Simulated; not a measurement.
# InO: a two-dimensional strain map

This session takes InO and sets out to strain the cell in the xy plane and along z independently.

Program: an electronic-structure code. Level of theory: DFT PBEsol, scalar-relativistic, plane waves, PAW. These are calculated values, not measurements.

## (1) The system as given

It takes space group P-6m2 (No. 187, hexagonal). The conventional cell has a = 3.454 Å, b = 3.454 Å, c = 15.877 Å, α = 90.00°, β = 90.00°, γ = 120.00°. In (site symmetry 3m) has 3 O at 2.15 Å as nearest neighbours. Around O (site symmetry 3m) lie 3 In at 2.15 Å.

As a file:

```xyz
4
Lattice="3.4536 0.0000 0.0000 -1.7268 2.9909 0.0000 0.0000 0.0000 15.8771" Properties=species:S:1:pos:R:3 pbc="T T T"
In    1.7268    0.9970    9.3678
In    1.7268    0.9970    6.5093
O     0.0000    0.0000   10.1592
O     0.0000    0.0000    5.7179
```

It goes back to an entry of the Materials Project, which need not be the stable form.

The cell is taken as given, not relaxed at this level.

## (2) The reference cell

The reference gives a free energy of -12171.7924 eV, pressure -1.79 GPa, largest force 0.283 eV/Å and gap on the mesh 0.33 eV. It was computed beforehand with the settings of the runs below.

## (3) The scan: a two-dimensional strain map

The cell is strained by p along both x and y and by q along z, with fractional coordinates fixed.

## (4) Point p = -0.050, q = -0.050

The input, input.yaml:

```yaml
crystal:
  lattice:
    - [3.2809331112, 0.0, 0.0]
    - [-1.6404665556, 2.8413714224, 0.0]
    - [0.0, 0.0, 15.083245]
  atoms:
    - { symbol: In, position: [0.6666666667, 0.3333333333, 0.590021] }
    - { symbol: In, position: [0.6666666667, 0.3333333333, 0.409979] }
    - { symbol: O, position: [0.0, 0.0, 0.639867] }
    - { symbol: O, position: [0.0, 0.0, 0.360133] }
basis:
  ecutwfc: 420
kpoints:
  mp_grid: { grid: [12, 12, 2] }
hamiltonian:
  xc: pbesol
scf:
  occupations: { method: gaussian, width: 0.03 }
output:
  forces: true
  stress: true
  eigenvalues: true
  write_density: true
  write_potential: true
  elf: true
  volumetric_format: npy
```

Launch:

```sh
> dft run input.yaml --threads 1 --pin off --max-ram 2560MiB --backend cpu --events-out ev --progress --plain --runs-dir out
```

Standard output:

```text
Warning: RAYON_NUM_THREADS=1 ignored (pool sized by the plan → 1); use --threads N
Engine: dft, x86_64-unknown-linux-gnu
Pseudopotentials: kind: paw
Pseudopotential: In, paw, valence charge 13, recommended cutoff 420 eV (normal), In.paw
Pseudopotential: O, paw, valence charge 6, recommended cutoff 420 eV (normal), O.paw
Functional definition: PBEsol
  exchange = pbesol_x
  correlation = pbesol_c
Crystal: 4 atoms, lattice volume = 140.611 Å³
Basis set: ecut = 420 eV, 2775 PW (Γ), exchange–correlation on 48×48×216 points (8 copies of the dense FFT grid, shifted against one another)
Bands: 23, of which v1, the nominal top of the filled ones, is band 19 counted from 1 (18 counted from 0)
Symmetry: 12 space group operations
Space group: P-6m2 (ITA 187), of the structure as read, at distance tolerance 5.2e-5 Å
k-points: 38 of 288 (time reversal used)
Non-local potential: In, projectors of the file, l = 0: 2, l = 1: 2, l = 2: 2, l = 3: 2
Non-local potential: O, projectors of the file, l = 0: 2, l = 1: 2, l = 2: 1
PAW form: soft (Blöchl's): semilocal exchange-correlation on the pseudo side does not see the compensation charge
PAW frozen core: In, regenerated for the run's functional, and the local potential with it (the file was generated under x = pbe(κ = 0.804, μ = 0.2195149727645171), c = pbe(β = 0.06672455060314922))
PAW frozen core: O, regenerated for the run's functional, and the local potential with it (the file was generated under x = pbe(κ = 0.804, μ = 0.2195149727645171), c = pbe(β = 0.06672455060314922))
PAW one-centre angular grid: In, 590 points (default); XC on 64 Gauss nodes
PAW one-centre angular grid: O, 110 points (default); XC on 64 Gauss nodes
Initial density: superposition of atomic densities (neutral atoms: chi_scale 0, normalization atom), corrected by the library's trained network
Initial wavefunctions: pseudopotential atomic-orbital guess
Functional: x = pbesol(κ = 0.804, μ = 0.12345679012345678), c = pbesol(β = 0.046)
SCF iter   1: F=—  HF=-12171.628050 eV  |F-HF|=—  |Δ(HF+E_count)|=         —  Δρ=1.46e-2  dr2=3.72e-1  ethr=1.77e-3  ⟨swp⟩=8.0  Hψ=5016  notcnv=0
preconditioner: auto → none  [insulator: Δε(μ)=0.739 eV  Ē_g=15.319 eV  σ=0.030 eV  W_gap=1.00  n_scr=10 (ndim 8)  ℏωp=19.3 eV  f_vac=0.547  D(μ)=0.00/eV (n_scr^D=0)  ε∞_Penn≈2.6]
SCF iter   2: F=—  HF=-12171.644971 eV  |F-HF|=—  |Δ(HF+E_count)|=   1.69e-2  Δρ=1.55e-2  dr2=4.29e-1  ethr=9.78e-4  ⟨swp⟩=2.9  Hψ=2177  notcnv=0
SCF iter   3: F=—  HF=-12171.548639 eV  |F-HF|=—  |Δ(HF+E_count)|=   9.63e-2  Δρ=1.58e-3  dr2=2.24e-3  ethr=9.78e-4  ⟨swp⟩=2.4  Hψ=1455  notcnv=0
SCF iter   4: F=—  HF=-12171.548914 eV  |F-HF|=—  |Δ(HF+E_count)|=   2.75e-4  Δρ=3.25e-4  dr2=9.20e-5  ethr=5.89e-6  ⟨swp⟩=2.6  Hψ=1932  notcnv=0
SCF iter   5: F=—  HF=-12171.549260 eV  |F-HF|=—  |Δ(HF+E_count)|=   3.46e-4  Δρ=1.13e-4  dr2=2.65e-5  ethr=2.42e-7  ⟨swp⟩=2.7  Hψ=1804  notcnv=0
SCF iter   6: F=—  HF=-12171.549255 eV  |F-HF|=—  |Δ(HF+E_count)|=   5.10e-6  Δρ=2.73e-5  dr2=7.05e-7  ethr=6.97e-8  ⟨swp⟩=2.0  Hψ=1512  notcnv=0
iter 7 met the thresholds in force, and the SCF goes on: an eigenvalue changes by 19.87 meV, over its tolerance of 10.00 meV (output.eigenvalues, Limitations)
SCF iter   7: F=-12171.549260 eV  HF=-12171.549260 eV  |F-HF|=5.04e-7  |Δ(HF+E_count)|=   4.70e-6  Δρ=9.30e-6  dr2=9.52e-8  ethr=2.63e-10  ⟨swp⟩=14.7  Hψ=8332  notcnv=0
SCF iter   8: F=-12171.549261 eV  HF=-12171.549261 eV  |F-HF|=6.29e-10  |Δ(HF+E_count)|=   5.38e-7  Δρ=1.65e-6  dr2=3.32e-9  ethr=2.50e-10  ⟨swp⟩=8.4  Hψ=7073  notcnv=0
SCF 1 converged in 8 iterations: F = -12171.549261 eV  dr2 = 3.32e-9
WARN: The output density's exchange-correlation potential varies sharply where the density is thin. Do not read a vacuum level from v_tot or v_xc, or from such a field of the output density. On a cell that repeats whose density bears no net charge and no dipole along the vacuum's axis use v_es (v_loc + v_h of the components); under efield.dipole_correction with no amplitude use v_es + v_field, which holds any external_charges[].barrier, or the levels of the report's work_function block, which leave it out; under a non-zero efield.amplitude the vacuum is tilted and has no level; on a cell that repeats and bears such a dipole with no correction it is tilted too, and efield.dipole_correction with no amplitude gives each side of its ramp a level where efield: is served; in a cell that repeats whose density bears a net charge (total_charge, or a fill off its count) it is curved and has none; of a slab under crystal.periodic whose density bears no net charge use v_es, which has a level on each side, short of where the two are joined; of another it falls or rises all the way out and has none; of a slab beside external_charges read slab_vacuum_level instead, which it has where they leave it neutral. The grid or the basis barely resolves most such structure, and the values can differ between equally converged runs; as a rule a tighter scf.convergence.dr2_threshold does not remove it. Where the density itself ripples (under the LDA too) a higher basis.ecutwfc lessens it. The files hold the spikes' plane waves up to the density's cutoff. Files: v_tot_of_output_density and the like, and their columns of v_z.tsv (output.write_potential); v_xc_of_output_density and the like, and their columns of v_comp_z.tsv (output.write_potential_components). Measured: with its Gaussian average of σ = 0.25 Å subtracted twice, the exchange-correlation potential is over 0.1 eV at 158 of the grid points where the equally averaged density (valence and model cores) is under 1e-3 e/Å³, and 0.525 eV at the most among them, at an averaged density of 1.7e-7 e/Å³. The input density's (outcome.potential() and, of a run that writes arrays, v_tot and v_xc) is over 0.1 eV, so measured, at 84 points of its own thin density, 0.381 eV at the most. See output.write_potential in the manual, Limitations
SCF converged after 8 iterations
an eigenvalue changed by more than its tolerance at an iteration that met the thresholds in force, so the SCF went on 1 time: the last check found none over its tolerance
Free energy (F): -12171.549261 eV
Harris-Foulkes:  -12171.549261 eV  (|F-HF|=6.29e-10)
Internal energy: -12171.549261 eV  (E = F + TS)
E sigma→0 (E₀):  -12171.549261 eV
Fermi energy:    0.901783 eV
--- Per-component energies (eV) ---
  E_band       = -362.988597
  E_kinetic    = 843.250002
  E_local      = -16019.494614  (includes V_loc(G=0)·N_el)
  E_nonlocal   = 838.487387
  E_hartree    = 7523.445985
  E_xc         = -572.773723
  E_vxc        = -387.130927  (∫ρ·V_xc dr)
  E_paw        = -8478.284166  (= ΣΔE_a)
  E_vpaw       = -684.992914  (= ΣTr[D̂ρ^β])
  E_aug_tail   = 0.004967  (compensation charges beyond the density's cutoff)
  E_ewald      = 3693.272519
  E_core_change = 0.542381  (= ΣΔE_core)
  E_smearing   = -0.000000  (= −TS)
  E_closure    = -0.000000  (closes the sum)
  Σ components = -12171.549261   (vs F -12171.549261, Δ=0.00e0)
--- Forces (eV/Å), atoms counted from 1 ---
  atom   1  In     0.00000000     0.00000000    -0.66331219
  atom   2  In    -0.00000000     0.00000000     0.66331219
  atom   3  O     -0.00000000     0.00000000     1.24424108
  atom   4  O      0.00000000     0.00000000    -1.24424108
  max |Σ_I F_I| component: 5.27e-16 eV/Å
--- Stress (GPa, compression-positive) ---
        7.400999      -0.000000      -0.000000
        0.000000       7.400999      -0.000000
       -0.000000      -0.000000       3.928974
  P = ⅓ Tr σ = 6.2437 GPa (62.437 kbar)
--- Band table (eV; the first three rows and the last of 38) ---
  k-point 0: bands = ["-18.0387", "-18.0037", "-13.2037", "-13.2037", "-13.1401", "-13.1401", "-13.0339", "-12.7296", "-12.7296", "-12.4855", "-12.4855", "-12.3508", "-5.9141", "-2.6520", "-1.3614", "-1.3614", "-1.3154", "-1.3154", "-0.4314", "1.1510", "4.1663", "6.5206", "6.7632"]
  k-point 1: bands = ["-18.0387", "-18.0037", "-13.2038", "-13.2038", "-13.1401", "-13.1401", "-13.0340", "-12.7297", "-12.7297", "-12.4854", "-12.4854", "-12.3508", "-5.9141", "-2.6523", "-1.3618", "-1.3618", "-1.3156", "-1.3156", "-0.4314", "1.1507", "4.1691", "6.3401", "7.1229"]
  k-point 2: bands = ["-18.0211", "-17.9883", "-13.2158", "-13.1763", "-13.1146", "-13.1110", "-12.9811", "-12.7420", "-12.7303", "-12.5152", "-12.4881", "-12.2996", "-5.8115", "-2.6804", "-1.6951", "-1.6390", "-1.4390", "-1.3867", "-0.2967", "1.5285", "4.3988", "6.6563", "6.8571"]
  k-point 37: bands = ["-17.8282", "-17.8154", "-13.0939", "-13.0238", "-12.8823", "-12.8085", "-12.7099", "-12.6513", "-12.5996", "-12.3247", "-11.5820", "-11.4472", "-5.5085", "-4.9918", "-4.2458", "-3.8221", "-2.0285", "-1.7235", "0.6515", "3.9855", "5.2117", "6.8156", "7.5478"]
```

Wall time 27 s (1 thread of Intel Xeon Platinum 8259CL at 2.50GHz (Skylake/Cascade Lake), shared host); peak memory 0.46 GiB.

Density in a lattice plane of the grid's cell (edges 3.28 and 15.08 Å, at 0.000 of the third edge), which holds O.

Ten even steps from '0' (0.00 e/Å³) to '9' (7.19 e/Å³):
```
000000
000000
000000
000000
000000
000000
930003
210001
000000
000000
000000
210001
930003
000000
000000
000000
000000
000000
000000
000000
```
Columns run along the first of these edges and rows up along the second, over one cell in 6 and 20 even steps from the bottom left corner. Atoms in the plane (fractional): O at (1.00, 0.64), O at (1.00, 0.36).

ELF in the same plane.

Ten even steps from '0' (0.00) to '9' (0.81):
```
000000
000000
000000
000000
210001
982028
594149
982328
112321
014641
112321
982328
594149
982028
210001
000000
000000
000000
000000
000000
```
Columns run along the first of these edges and rows up along the second, over one cell in 6 and 20 even steps from the bottom left corner. Atoms in the plane (fractional): O at (1.00, 0.64), O at (1.00, 0.36).

Both are smooth fields of the valence electrons: close to the nuclei they are not physical.

Outside the cores ELF peaks at 0.87 beside O, off the lines to its neighbours, 0.7 Å from O; 0.81 in the shell around O, 0.6 Å from O; 0.57 between the atoms, 1.5 Å from In.

## (5) At p = -0.050, q = 0.000

Edit input.yaml of step 4 so:

```diff
@@ -4,3 +4,3 @@
     - [-1.6404665556, 2.8413714224, 0.0]
-    - [0.0, 0.0, 15.083245]
+    - [0.0, 0.0, 15.8771]
   atoms:
@@ -22,5 +22 @@
   eigenvalues: true
-  write_density: true
-  write_potential: true
-  elf: true
-  volumetric_format: npy
```

Launch:

```sh
> dft run input.yaml --threads 1 --pin off --max-ram 2560MiB --backend cpu --events-out ev --progress --plain --runs-dir out
```

Standard output, cut to the lines that bear on the results:

```text
Warning: RAYON_NUM_THREADS=1 ignored (pool sized by the plan → 1); use --threads N
[...]
[... 4 set-up lines as earlier in the session ...]
[...]
Crystal: 4 atoms, lattice volume = 148.012 Å³
[...]
  atom   1  In     0.00000000     0.00000000    -1.04750288
  atom   2  In     0.00000000     0.00000000     1.04750288
  atom   3  O     -0.00000000     0.00000000     0.81385086
  atom   4  O      0.00000000     0.00000000    -0.81385086
[...]
--- Stress (GPa, compression-positive) ---
        5.837051       0.000000       0.000000
        0.000000       5.837051       0.000000
        0.000000       0.000000       0.671374
  P = ⅓ Tr σ = 4.1152 GPa (41.152 kbar)
--- Band table (eV; the first three rows and the last of 38) ---
[... band rows left out ...]
[...]
```

Wall time 15 s (1 thread of Intel Xeon Platinum 8259CL at 2.50GHz (Skylake/Cascade Lake), shared host); peak memory 0.46 GiB.

## (6) At p = -0.050, q = 0.050

Edit input.yaml of step 5 so:

```diff
@@ -4,3 +4,3 @@
     - [-1.6404665556, 2.8413714224, 0.0]
-    - [0.0, 0.0, 15.8771]
+    - [0.0, 0.0, 16.670955]
   atoms:
```

Launch:

```sh
> dft run input.yaml --threads 1 --pin off --max-ram 2560MiB --backend cpu --events-out ev --progress --plain --runs-dir out
```

Standard output, cut to the lines that bear on the results:

```text
[...]
SCF converged after 7 iterations
Free energy (F): -12171.626622 eV
[...]
E sigma→0 (E₀):  -12171.626462 eV
Entropy (-TS):   -0.000321 eV (-0.080 meV/atom)
Fermi energy:    0.106633 eV
[...]
--- Forces (eV/Å), atoms counted from 1 ---
  atom   1  In    -0.00000000     0.00000000    -1.11332565
  atom   2  In    -0.00000000     0.00000000     1.11332565
  atom   3  O     -0.00000000     0.00000000     0.39241662
  atom   4  O     -0.00000000     0.00000000    -0.39241662
[...]
--- Stress (GPa, compression-positive) ---
        4.530202       0.000000       0.000000
       -0.000000       4.530202       0.000000
        0.000000       0.000000      -1.559521
  P = ⅓ Tr σ = 2.5003 GPa (25.003 kbar)
--- Band table (eV; the first three rows and the last of 38) ---
[... band rows left out ...]
[...]
```

It took 16 s on 1 thread of Intel Xeon Platinum 8259CL at 2.50GHz (Skylake/Cascade Lake), shared host; peak memory 0.47 GiB.

## (7) p = 0.000, q = -0.050

Edit input.yaml of step 6 so:

```diff
@@ -2,5 +2,5 @@
   lattice:
-    - [3.2809331112, 0.0, 0.0]
-    - [-1.6404665556, 2.8413714224, 0.0]
-    - [0.0, 0.0, 16.670955]
+    - [3.4536138013, 0.0, 0.0]
+    - [-1.7268069007, 2.9909172868, 0.0]
+    - [0.0, 0.0, 15.083245]
   atoms:
```

Launch:

```sh
> dft run input.yaml --threads 1 --pin off --max-ram 2560MiB --backend cpu --events-out ev --progress --plain --runs-dir out
```

Standard output, cut to the lines that bear on the results:

```text
[...]
SCF converged after 7 iterations
Free energy (F): -12171.780880 eV
[...]
E sigma→0 (E₀):  -12171.780880 eV
Fermi energy:    -0.042223 eV
[...]
--- Forces (eV/Å), atoms counted from 1 ---
  atom   1  In     0.00000000    -0.00000000     0.50483827
  atom   2  In     0.00000000    -0.00000000    -0.50483827
  atom   3  O      0.00000000     0.00000000     0.05740582
  atom   4  O      0.00000000     0.00000000    -0.05740582
[...]
--- Stress (GPa, compression-positive) ---
       -1.575959      -0.000000      -0.000000
       -0.000000      -1.575959      -0.000000
       -0.000000      -0.000000       1.658494
  P = ⅓ Tr σ = -0.4978 GPa (-4.978 kbar)
--- Band table (eV; the first three rows and the last of 38) ---
[... band rows left out ...]
[...]
```

Wall time 13 s (1 thread of Intel Xeon Platinum 8259CL at 2.50GHz (Skylake/Cascade Lake), shared host); peak memory 0.46 GiB.

## (8) p = 0.000, q = 0.050

Edit input.yaml of step 7 so:

```diff
@@ -4,3 +4,3 @@
     - [-1.7268069007, 2.9909172868, 0.0]
-    - [0.0, 0.0, 15.083245]
+    - [0.0, 0.0, 16.670955]
   atoms:
```

Launch:

```sh
> dft run input.yaml --threads 1 --pin off --max-ram 2560MiB --backend cpu --events-out ev --progress --plain --runs-dir out
```

Standard output, cut to the lines that bear on the results:

```text
[...]
SCF converged after 7 iterations
Free energy (F): -12171.689204 eV
[...]
E sigma→0 (E₀):  -12171.689204 eV
Entropy (-TS):   -0.000001 eV (-0.000 meV/atom)
Fermi energy:    -0.721042 eV
[...]
--- Forces (eV/Å), atoms counted from 1 ---
  atom   1  In    -0.00000000    -0.00000000    -0.09412751
  atom   2  In    -0.00000000    -0.00000000     0.09412751
  atom   3  O     -0.00000000    -0.00000000    -0.60310405
  atom   4  O     -0.00000000    -0.00000000     0.60310405
[...]
--- Stress (GPa, compression-positive) ---
       -2.590207      -0.000000       0.000000
       -0.000000      -2.590207       0.000000
        0.000000       0.000000      -2.880123
  P = ⅓ Tr σ = -2.6868 GPa (-26.868 kbar)
--- Band table (eV; the first three rows and the last of 38) ---
[... band rows left out ...]
[...]
```

Run time: 19 s. Hardware: 1 thread of Intel Xeon Platinum 8259CL at 2.50GHz (Skylake/Cascade Lake), shared host; peak memory 0.48 GiB.

## (9) p = 0.050, q = -0.050

Edit input.yaml of step 8 so:

```diff
@@ -2,5 +2,5 @@
   lattice:
-    - [3.4536138013, 0.0, 0.0]
-    - [-1.7268069007, 2.9909172868, 0.0]
-    - [0.0, 0.0, 16.670955]
+    - [3.6262944914, 0.0, 0.0]
+    - [-1.8131472457, 3.1404631511, 0.0]
+    - [0.0, 0.0, 15.083245]
   atoms:
```

Launch:

```sh
> dft run input.yaml --threads 1 --pin off --max-ram 2560MiB --backend cpu --events-out ev --progress --plain --runs-dir out
```

Standard output, cut to the lines that bear on the results:

```text
[...]
SCF converged after 7 iterations
Free energy (F): -12171.352820 eV
[...]
E sigma→0 (E₀):  -12171.352820 eV
Fermi energy:    -0.757317 eV
[...]
--- Forces (eV/Å), atoms counted from 1 ---
  atom   1  In    -0.00000000     0.00000000     1.17905368
  atom   2  In    -0.00000000     0.00000000    -1.17905368
  atom   3  O     -0.00000000     0.00000000    -0.62936586
  atom   4  O     -0.00000000     0.00000000     0.62936586
[...]
--- Stress (GPa, compression-positive) ---
       -6.449006       0.000000       0.000000
        0.000000      -6.449006       0.000000
        0.000000       0.000000       0.509280
  P = ⅓ Tr σ = -4.1296 GPa (-41.296 kbar)
--- Band table (eV; the first three rows and the last of 38) ---
[... band rows left out ...]
[...]
```

It took 18 s on 1 thread of Intel Xeon Platinum 8259CL at 2.50GHz (Skylake/Cascade Lake), shared host; peak memory 0.47 GiB.

## (10) Point p = 0.050, q = 0.000

Edit input.yaml of step 9 so:

```diff
@@ -4,3 +4,3 @@
     - [-1.8131472457, 3.1404631511, 0.0]
-    - [0.0, 0.0, 15.083245]
+    - [0.0, 0.0, 15.8771]
   atoms:
```

Launch:

```sh
> dft run input.yaml --threads 1 --pin off --max-ram 2560MiB --backend cpu --events-out ev --progress --plain --runs-dir out
```

Standard output, cut to the lines that bear on the results:

```text
Warning: RAYON_NUM_THREADS=1 ignored (pool sized by the plan → 1); use --threads N
[...]
[... 4 set-up lines as earlier in the session ...]
[...]
Crystal: 4 atoms, lattice volume = 180.812 Å³
[...]
  atom   1  In    -0.00000000     0.00000000     0.70795546
  atom   2  In    -0.00000000     0.00000000    -0.70795546
  atom   3  O     -0.00000000     0.00000000    -0.90175419
  atom   4  O     -0.00000000     0.00000000     0.90175419
[...]
--- Stress (GPa, compression-positive) ---
       -6.462555      -0.000000       0.000000
       -0.000000      -6.462555       0.000000
        0.000000       0.000000      -1.756086
  P = ⅓ Tr σ = -4.8937 GPa (-48.937 kbar)
--- Band table (eV; the first three rows and the last of 38) ---
[... band rows left out ...]
[...]
```

Run time: 16 s. Hardware: 1 thread of Intel Xeon Platinum 8259CL at 2.50GHz (Skylake/Cascade Lake), shared host; peak memory 0.49 GiB.

[end of part 1 of 3]
